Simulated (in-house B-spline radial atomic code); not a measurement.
# Po³²⁺: Hartree-Fock with and without relativity

Wanted: relativistic shifts in Po³²⁺, shell by shell.

The numbers are computed with in-house B-spline radial atomic code version 1 (Hartree-Fock averaged over the configuration, non-relativistic (point nucleus) and Dirac-Coulomb (finite nucleus); spherical all-electron atom at the radial basis limit), except any that are marked as measured or tabulated.

## (1) Starting point

| Property | Result |
| --- | --- |
| element | polonium (Z = 84) |
| charge | +32 |
| electrons | 52 |
| configuration | [Kr] 4d10 4f6 |
| nucleus | point (non-relativistic run); Fermi, rms radius 5.563 fm (Dirac runs) |

Outer shells as boxes (Hund's rule):

[Kr] 4d10 4f6
```
[Kr] core
4d [↑↓][↑↓][↑↓][↑↓][↑↓]
4f [↑ ][↑ ][↑ ][↑ ][↑ ][↑ ][  ]
```

The boxes draw the filling by Hund's rule, which heavy ions in jj coupling don't follow; these runs average over all states of the configuration.

## (2) Non-relativistic run

The run's settings:

```ini
Z = 84
electrons = 52.0
configuration = [Kr] 4d10 4f6
hamiltonian = nr
method = hf
spin_polarised = False
```

## (3) Dirac-Coulomb run

The run's settings:

```ini
Z = 84
electrons = 52.0
configuration = [Kr] 4d10 4f6
hamiltonian = dirac
method = hf
spin_polarised = False
nucleus = fermi
rms_radius = 5.5628
mass_number = 209
atomic_mass = 208.982430361
speed_of_light = 137.035999084
```

## (4) Dirac-Coulomb run in the lowest jj configuration, 1s2 2s2 2p6 3s2 3p6 3d10 4s2 4p6 4d10 4f-6

In configurations, a minus sign after the shell means j = l − 1/2 and a plus sign j = l + 1/2; the count of electrons follows.

Changes to the settings of step 3:

```diff
@@ -2,3 +2,3 @@
 electrons = 52.0
-configuration = [Kr] 4d10 4f6
+configuration = 1s2 2s2 2p6 3s2 3p6 3d10 4s2 4p6 4d10 4f-6
 hamiltonian = dirac
```

**Question.** How much does each shell's level and mean radius change with the Dirac Hamiltonian, and the total energy?

As calculated:

Levels and radii; the Dirac values are averaged over j with the occupations as weights.

| shell | ε non-rel. (eV) | ε Dirac (eV) | <r> non-rel. (bohr) | <r> Dirac (bohr) | change of <r> (%) |
| --- | --- | --- | --- | --- | --- |
| 1s | -84825.5 | -94875.5 | 0.01801 | 0.01554 | -13.74 |
| 2s | -15475.0 | -18207.7 | 0.07564 | 0.06464 | -14.53 |
| 2p | -14939.7 | -15876.2 | 0.06393 | 0.05907 | -7.60 |
| 3s | -4637.10 | -5340.98 | 0.1887 | 0.1674 | -11.31 |
| 3p | -4382.07 | -4655.39 | 0.1796 | 0.1690 | -5.90 |
| 3d | -3913.72 | -3898.35 | 0.1564 | 0.1543 | -1.32 |
| 4s | -1851.26 | -2060.12 | 0.3930 | 0.3571 | -9.12 |
| 4p | -1734.41 | -1817.82 | 0.3920 | 0.3740 | -4.57 |
| 4d | -1520.13 | -1522.05 | 0.3859 | 0.3828 | -0.80 |
| 4f | -1251.53 | -1234.87 | 0.3630 | 0.3665 | +0.96 |

The Dirac run lies -1551.25 hartree (-7.7 %) from the non-relativistic one; the finite nucleus has a part in that. The first-order mass-velocity and Darwin terms of the non-relativistic run add up to -1252.01 hartree, 81 % of it. The strongest contraction, averaged over j, is that of 2s (-14.53 %), while 4f expands by 0.96 %, being screened better by the contracted inner s and p shells. Spin-orbit coupling splits the 4f level by 7.941 eV and the 2p level by 2459.93 eV. The lowest jj configuration lies 37.511 eV below the average over the whole configuration. Breit terms add 26.1 hartree and QED terms 18.3 hartree.

Time and hardware: 3 timed runs behind this needed 0.2 to 1.5 s of wall time each, on one thread (processor not recorded).
